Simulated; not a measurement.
# C₅H₉AlO₂: single points with varied inputs, part 2 of 2

Gaussian basis; the settings change from run to run.

**7. SVWN5/def2-TZVP**

Contents of in.yaml:

```yaml
crystal:
  periodic: [false, false, false]
  atoms:
    - {symbol: C, position_ang: [0.319501, -1.064146, -2.131048]}
    - {symbol: Al, position_ang: [0.574190, -0.342258, -0.334688]}
    - {symbol: C, position_ang: [2.258253, -0.465476, 0.646028]}
    - {symbol: O, position_ang: [-0.007908, 1.425334, -0.307903]}
    - {symbol: C, position_ang: [-1.014641, 1.871097, 0.311839]}
    - {symbol: C, position_ang: [-1.888828, 1.122787, 1.092487]}
    - {symbol: C, position_ang: [-1.722982, -0.247162, 1.263764]}
    - {symbol: O, position_ang: [-0.802527, -0.950842, 0.759905]}
    - {symbol: H, position_ang: [0.500618, -2.143677, -2.161614]}
    - {symbol: H, position_ang: [1.008167, -0.608569, -2.850305]}
    - {symbol: H, position_ang: [-0.695332, -0.896739, -2.505921]}
    - {symbol: H, position_ang: [2.198647, 0.004277, 1.633081]}
    - {symbol: H, position_ang: [3.076903, 0.021617, 0.105993]}
    - {symbol: H, position_ang: [2.559076, -1.506754, 0.802169]}
    - {symbol: H, position_ang: [-1.198515, 2.946329, 0.212012]}
    - {symbol: H, position_ang: [-2.718853, 1.617647, 1.576023]}
    - {symbol: H, position_ang: [-2.445758, -0.783454, 1.888186]}
basis:
  gaussian: {orbitals: def2-TZVP}
hamiltonian: {xc: {name: SVWN5}}
output: {forces: true}
```

Run with:

```
$ dft run in.yaml --threads 4 --pin off --events-out ev --progress --plain --max-ram 66560MiB --backend cuda --devices 0, --max-vram 37GiB
```

Log (excerpt; [...] marks lines left out):

```text
Functional definition: SVWN5
  name "SVWN5"
  cite "Dirac, Proc. Camb. Phil. Soc. 26, 376 (1930) doi:10.1017/S0305004100016108"
  cite "Slater, Phys. Rev. 81, 385 (1951) doi:10.1103/PhysRev.81.385"
  cite "Vosko, Wilk & Nusair, Can. J. Phys. 58, 1200 (1980) doi:10.1139/p80-159"
[...]
1857 factors; their error is unknown
[...]
mean field -15922.32431044 eV, -585.1346258695 hartree, gradient 2.6e-5 eV, S^2 0.000000; 0 other end points of the search recorded, 0 dependent functions left out
[...]
reference -15922.32436004 eV, -585.1346276925 hartree; 34, 34 occupied and 274, 274 virtual orbitals, 1857 factors
Total energy: -15922.32436004 eV, -585.1346276925 hartree
Atom 0 at     0.319501    -1.064146    -2.131048 Å, force     0.023936     0.178441     0.414998 eV/Å
Atom 1 at     0.574190    -0.342258    -0.334688 Å, force     0.061823    -0.037110    -0.036252 eV/Å
[...]
Atom 7 at    -0.802527    -0.950842     0.759905 Å, force     0.252047    -0.026649    -0.171835 eV/Å
Atom 8 at     0.500618    -2.143677    -2.161614 Å, force     0.049733    -0.254301     0.017297 eV/Å
Atom 9 at     1.008167    -0.608569    -2.850305 Å, force     0.173818     0.120448    -0.150836 eV/Å
Atom 10 at    -0.695332    -0.896739    -2.505921 Å, force    -0.247198     0.047932    -0.075397 eV/Å
Atom 11 at     2.198647     0.004277     1.633081 Å, force    -0.029883     0.116470     0.234003 eV/Å
Atom 12 at     3.076903     0.021617     0.105993 Å, force     0.177994     0.119587    -0.147182 eV/Å
Atom 13 at     2.559076    -1.506754     0.802169 Å, force     0.051545    -0.253777     0.022851 eV/Å
Atom 14 at    -1.198515     2.946329     0.212012 Å, force    -0.065873     0.380290    -0.035120 eV/Å
Atom 15 at    -2.718853     1.617647     1.576023 Å, force    -0.278998     0.166356     0.162692 eV/Å
Atom 16 at    -2.445758    -0.783454     1.888186 Å, force    -0.256188    -0.188979     0.220625 eV/Å
Dipole moment:    -0.564508     0.335632     0.326662 e Å
```

It took 8 s on 1 × H100 (card shared with other runs) with 4 threads of AMD EPYC 7R13, shared host; peak host memory 0.83 GiB.

Largest force 0.538 eV/Å, dipole 3.52 D.

**8. CAM-B3LYP/pcseg-2**

Set apart from the defaults: D3(BJ) dispersion, the search for lower states set to full.

in.yaml, as its differences from that of step 7:

```diff
@@ -21,4 +21,5 @@
 basis:
-  gaussian: {orbitals: def2-TZVP}
-hamiltonian: {xc: {name: SVWN5}}
+  gaussian: {orbitals: pcseg-2}
+hamiltonian: {xc: {name: CAM-B3LYP}, dispersion: d3bj}
+scf: {lower_state_search: full}
 output: {forces: true}
```

The command is unchanged.

Log (excerpt; [...] marks lines left out):

```text
Functional definition: CAM-B3LYP
  name "CAM-B3LYP"
  cite "Yanai, Tew & Handy, Chem. Phys. Lett. 393, 51 (2004) doi:10.1016/j.cplett.2004.06.011"
  cite "Iikura, Tsuneda, Yanai & Hirao, J. Chem. Phys. 115, 3540 (2001) doi:10.1063/1.1383587"
  cite "Becke, Phys. Rev. A 38, 3098 (1988) doi:10.1103/PhysRevA.38.3098"
  cite "Lee, Yang & Parr, Phys. Rev. B 37, 785 (1988) doi:10.1103/PhysRevB.37.785"
  cite "Vosko, Wilk & Nusair, Can. J. Phys. 58, 1200 (1980) doi:10.1139/p80-159"
[...]
  # Exact exchange under (alpha + beta erf(omega r))/r, Becke's under what is left of 1/r.
[...]
1839 factors; their error is unknown
496 factors; integrals over basis functions are off by at most 1.5e-5 eV
[...]
mean field -16025.42164610 eV, -588.9233830732 hartree, gradient 2.1e-5 eV, S^2 0.000000; 0 other end points of the search recorded, 0 dependent functions left out
[...]
Atom 7 at    -0.802527    -0.950842     0.759905 Å, force     0.045393     0.122322    -0.057175 eV/Å
Atom 8 at     0.500618    -2.143677    -2.161614 Å, force    -0.019360     0.093801    -0.000291 eV/Å
Atom 9 at     1.008167    -0.608569    -2.850305 Å, force    -0.063291    -0.039902     0.059708 eV/Å
Atom 10 at    -0.695332    -0.896739    -2.505921 Å, force     0.087942    -0.016430     0.028236 eV/Å
Atom 11 at     2.198647     0.004277     1.633081 Å, force     0.010147    -0.041505    -0.083143 eV/Å
Atom 12 at     3.076903     0.021617     0.105993 Å, force    -0.069421    -0.040978     0.051103 eV/Å
Atom 13 at     2.559076    -1.506754     0.802169 Å, force    -0.024309     0.091913    -0.009637 eV/Å
Atom 14 at    -1.198515     2.946329     0.212012 Å, force     0.027630    -0.125993     0.007430 eV/Å
Atom 15 at    -2.718853     1.617647     1.576023 Å, force     0.084475    -0.050327    -0.048998 eV/Å
Atom 16 at    -2.445758    -0.783454     1.888186 Å, force     0.088858     0.056961    -0.074886 eV/Å
Dipole moment:    -0.637367     0.378899     0.368675 e Å
```

Run time: 9.5 s. Hardware: 1 × H100 (card shared with other runs) with 4 threads of AMD EPYC 7R13, shared host; peak host memory 0.95 GiB.

Largest force 0.142 eV/Å, dipole 3.98 D.

**9. SPW92/cc-pVTZ**

in.yaml, as its differences from that of step 8:

```diff
@@ -21,5 +21,4 @@
 basis:
-  gaussian: {orbitals: pcseg-2}
-hamiltonian: {xc: {name: CAM-B3LYP}, dispersion: d3bj}
-scf: {lower_state_search: full}
+  gaussian: {orbitals: cc-pVTZ}
+hamiltonian: {xc: {name: SPW92}}
 output: {forces: true}
```

Launched as before.

Log (excerpt; [...] marks lines left out):

```text
Functional definition: SPW92
  name "SPW92"
  cite "Dirac, Proc. Camb. Phil. Soc. 26, 376 (1930) doi:10.1017/S0305004100016108"
  cite "Slater, Phys. Rev. 81, 385 (1951) doi:10.1103/PhysRev.81.385"
  cite "Perdew & Wang, Phys. Rev. B 45, 13244 (1992) doi:10.1103/PhysRevB.45.13244"
[...]
1967 factors; their error is unknown
[...]
mean field -15921.60240857 eV, -585.1080964654 hartree, gradient 2.7e-5 eV, S^2 0.000000; 0 other end points of the search recorded, 0 dependent functions left out
[...]
reference -15921.60245953 eV, -585.1080983381 hartree; 34, 34 occupied and 336, 336 virtual orbitals, 1967 factors
Total energy: -15921.60245953 eV, -585.1080983381 hartree
Atom 0 at     0.319501    -1.064146    -2.131048 Å, force     0.007558     0.154547     0.349588 eV/Å
Atom 1 at     0.574190    -0.342258    -0.334688 Å, force     0.154938    -0.092247    -0.089695 eV/Å
[...]
Atom 7 at    -0.802527    -0.950842     0.759905 Å, force     0.196953    -0.098350    -0.118316 eV/Å
Atom 8 at     0.500618    -2.143677    -2.161614 Å, force     0.046619    -0.240822     0.010831 eV/Å
Atom 9 at     1.008167    -0.608569    -2.850305 Å, force     0.162960     0.110493    -0.146791 eV/Å
Atom 10 at    -0.695332    -0.896739    -2.505921 Å, force    -0.234152     0.042522    -0.077831 eV/Å
Atom 11 at     2.198647     0.004277     1.633081 Å, force    -0.021900     0.109420     0.224462 eV/Å
Atom 12 at     3.076903     0.021617     0.105993 Å, force     0.172270     0.111346    -0.135662 eV/Å
Atom 13 at     2.559076    -1.506754     0.802169 Å, force     0.053730    -0.238675     0.023734 eV/Å
Atom 14 at    -1.198515     2.946329     0.212012 Å, force    -0.066764     0.365448    -0.031299 eV/Å
Atom 15 at    -2.718853     1.617647     1.576023 Å, force    -0.266001     0.158609     0.155126 eV/Å
Atom 16 at    -2.445758    -0.783454     1.888186 Å, force    -0.248503    -0.178160     0.212911 eV/Å
Dipole moment:    -0.557638     0.331575     0.322747 e Å
```

It took 9.5 s on 1 × H100 (card shared with other runs) with 4 threads of AMD EPYC 7R13, shared host; peak host memory 0.88 GiB.

Largest force 0.506 eV/Å, dipole 3.48 D.

**10. r2SCANh/def2-SVPD**

This run has unrestricted orbitals, density fitting with def2-universal-jkfit, D4 dispersion.

in.yaml, as its differences from that of step 9:

```diff
@@ -21,4 +21,4 @@
 basis:
-  gaussian: {orbitals: cc-pVTZ}
-hamiltonian: {xc: {name: SPW92}}
-output: {forces: true}
+  gaussian: {orbitals: def2-SVPD, fitting: {mean_field: def2-universal-jkfit}}
+magnetization: {spin_polarized: true, initial_magnetization: 0}
+hamiltonian: {xc: {name: r2SCANh}, dispersion: d4}
```

Run with:

```
$ dft run in.yaml --threads 4 --pin off --events-out ev --progress --plain --max-ram 66560MiB --backend cpu
```

Log (excerpt; [...] marks lines left out):

```text
Functional definition: r2SCANh
  name "r2SCANh"
  cite "Bursch, Neugebauer, Ehlert & Grimme, J. Chem. Phys. 156, 134105 (2022) doi:10.1063/5.0086040"
  cite "Furness, Kaplan, Ning, Perdew & Sun, J. Phys. Chem. Lett. 11, 8208 (2020) doi:10.1021/acs.jpclett.0c02405"
  cite "Furness, Kaplan, Ning, Perdew & Sun, J. Phys. Chem. Lett. 11, 9248 (2020) doi:10.1021/acs.jpclett.0c03077"
  parent r2scan
[...]
819 factors; integrals over basis functions are off by at most 2.4e-1 eV
[...]
mean field -16010.36510443 eV, -588.3700653726 hartree, gradient 2.6e-5 eV, S^2 0.000000; 0 other end points of the search recorded, 0 dependent functions left out
reference -16010.36512625 eV, -588.3700661743 hartree; 34, 34 occupied and 208, 208 virtual orbitals, 819 factors
Total energy: -16010.48474765 eV, -588.3744621799 hartree
```

It took 10 s on 4 threads of AMD EPYC 7R13, shared host; peak memory 0.81 GiB.

⟨S²⟩ 0.000.

**11. The runs in one table**

| level | charge | multiplicity | geometry | functions | energy (eV) | time |
| --- | --- | --- | --- | --- | --- | --- |
| BCCD(T)/def2-mTZVPP | 0 | 1 | shaken | 210 | -15990.145 | 9.5 s |
| CAM-B3LYP/cc-pVTZ-DK | 0 | 1 | relaxed | 370 | -16042.189 | 11 s |
| revPBE/pcseg-2 | -1 | 2 | relaxed | 370 | -16026.376 | 10 s |
| r2SCAN0/cc-pVDZ | 0 | 1 | relaxed | 161 | -16018.738 | 22 s |
| B3LYP5/aug-cc-pVDZ | 0 | 3 | scaled | 269 | -16002.410 | 12 s |
| SVWN5/def2-TZVP | 0 | 1 | relaxed | 308 | -15922.324 | 8 s |
| CAM-B3LYP/pcseg-2 | 0 | 1 | relaxed | 370 | -16025.756 | 9.5 s |
| SPW92/cc-pVTZ | 0 | 1 | relaxed | 370 | -15921.602 | 9.5 s |
| r2SCANh/def2-SVPD | 0 | 1 | relaxed | 242 | -16010.485 | 10 s |

**12. Results**

This closing draws on all 2 parts.

| quantity | value |
| --- | --- |
| runs | 9 |
| quickest | SVWN5/def2-TZVP, 8 s |
| slowest | r2SCAN0/cc-pVDZ, 22 s |
| spread of total energies, same state and geometry | 120.6 eV |
| dipole, same state and geometry | 3.48 to 3.98 D |

Run time spans a factor of 3, from SVWN5/def2-TZVP to r2SCAN0/cc-pVDZ. The jobs differ in tasks and options as well as level. The totals spread over 121 eV; they can't be compared across methods or bases. Some of these runs are scalar-relativistic and others not, which shifts the totals of all-electron atoms past neon by eV; core potentials, where a basis has them, take the core out of the total altogether. At the PBE0-D4/def2-TZVP geometry and in the same state, runs without warnings or point charges leave forces up to 0.69 eV/Å (r2SCAN0/cc-pVDZ). At that geometry and state the dipole changes by 14 % between the lowest and highest value.
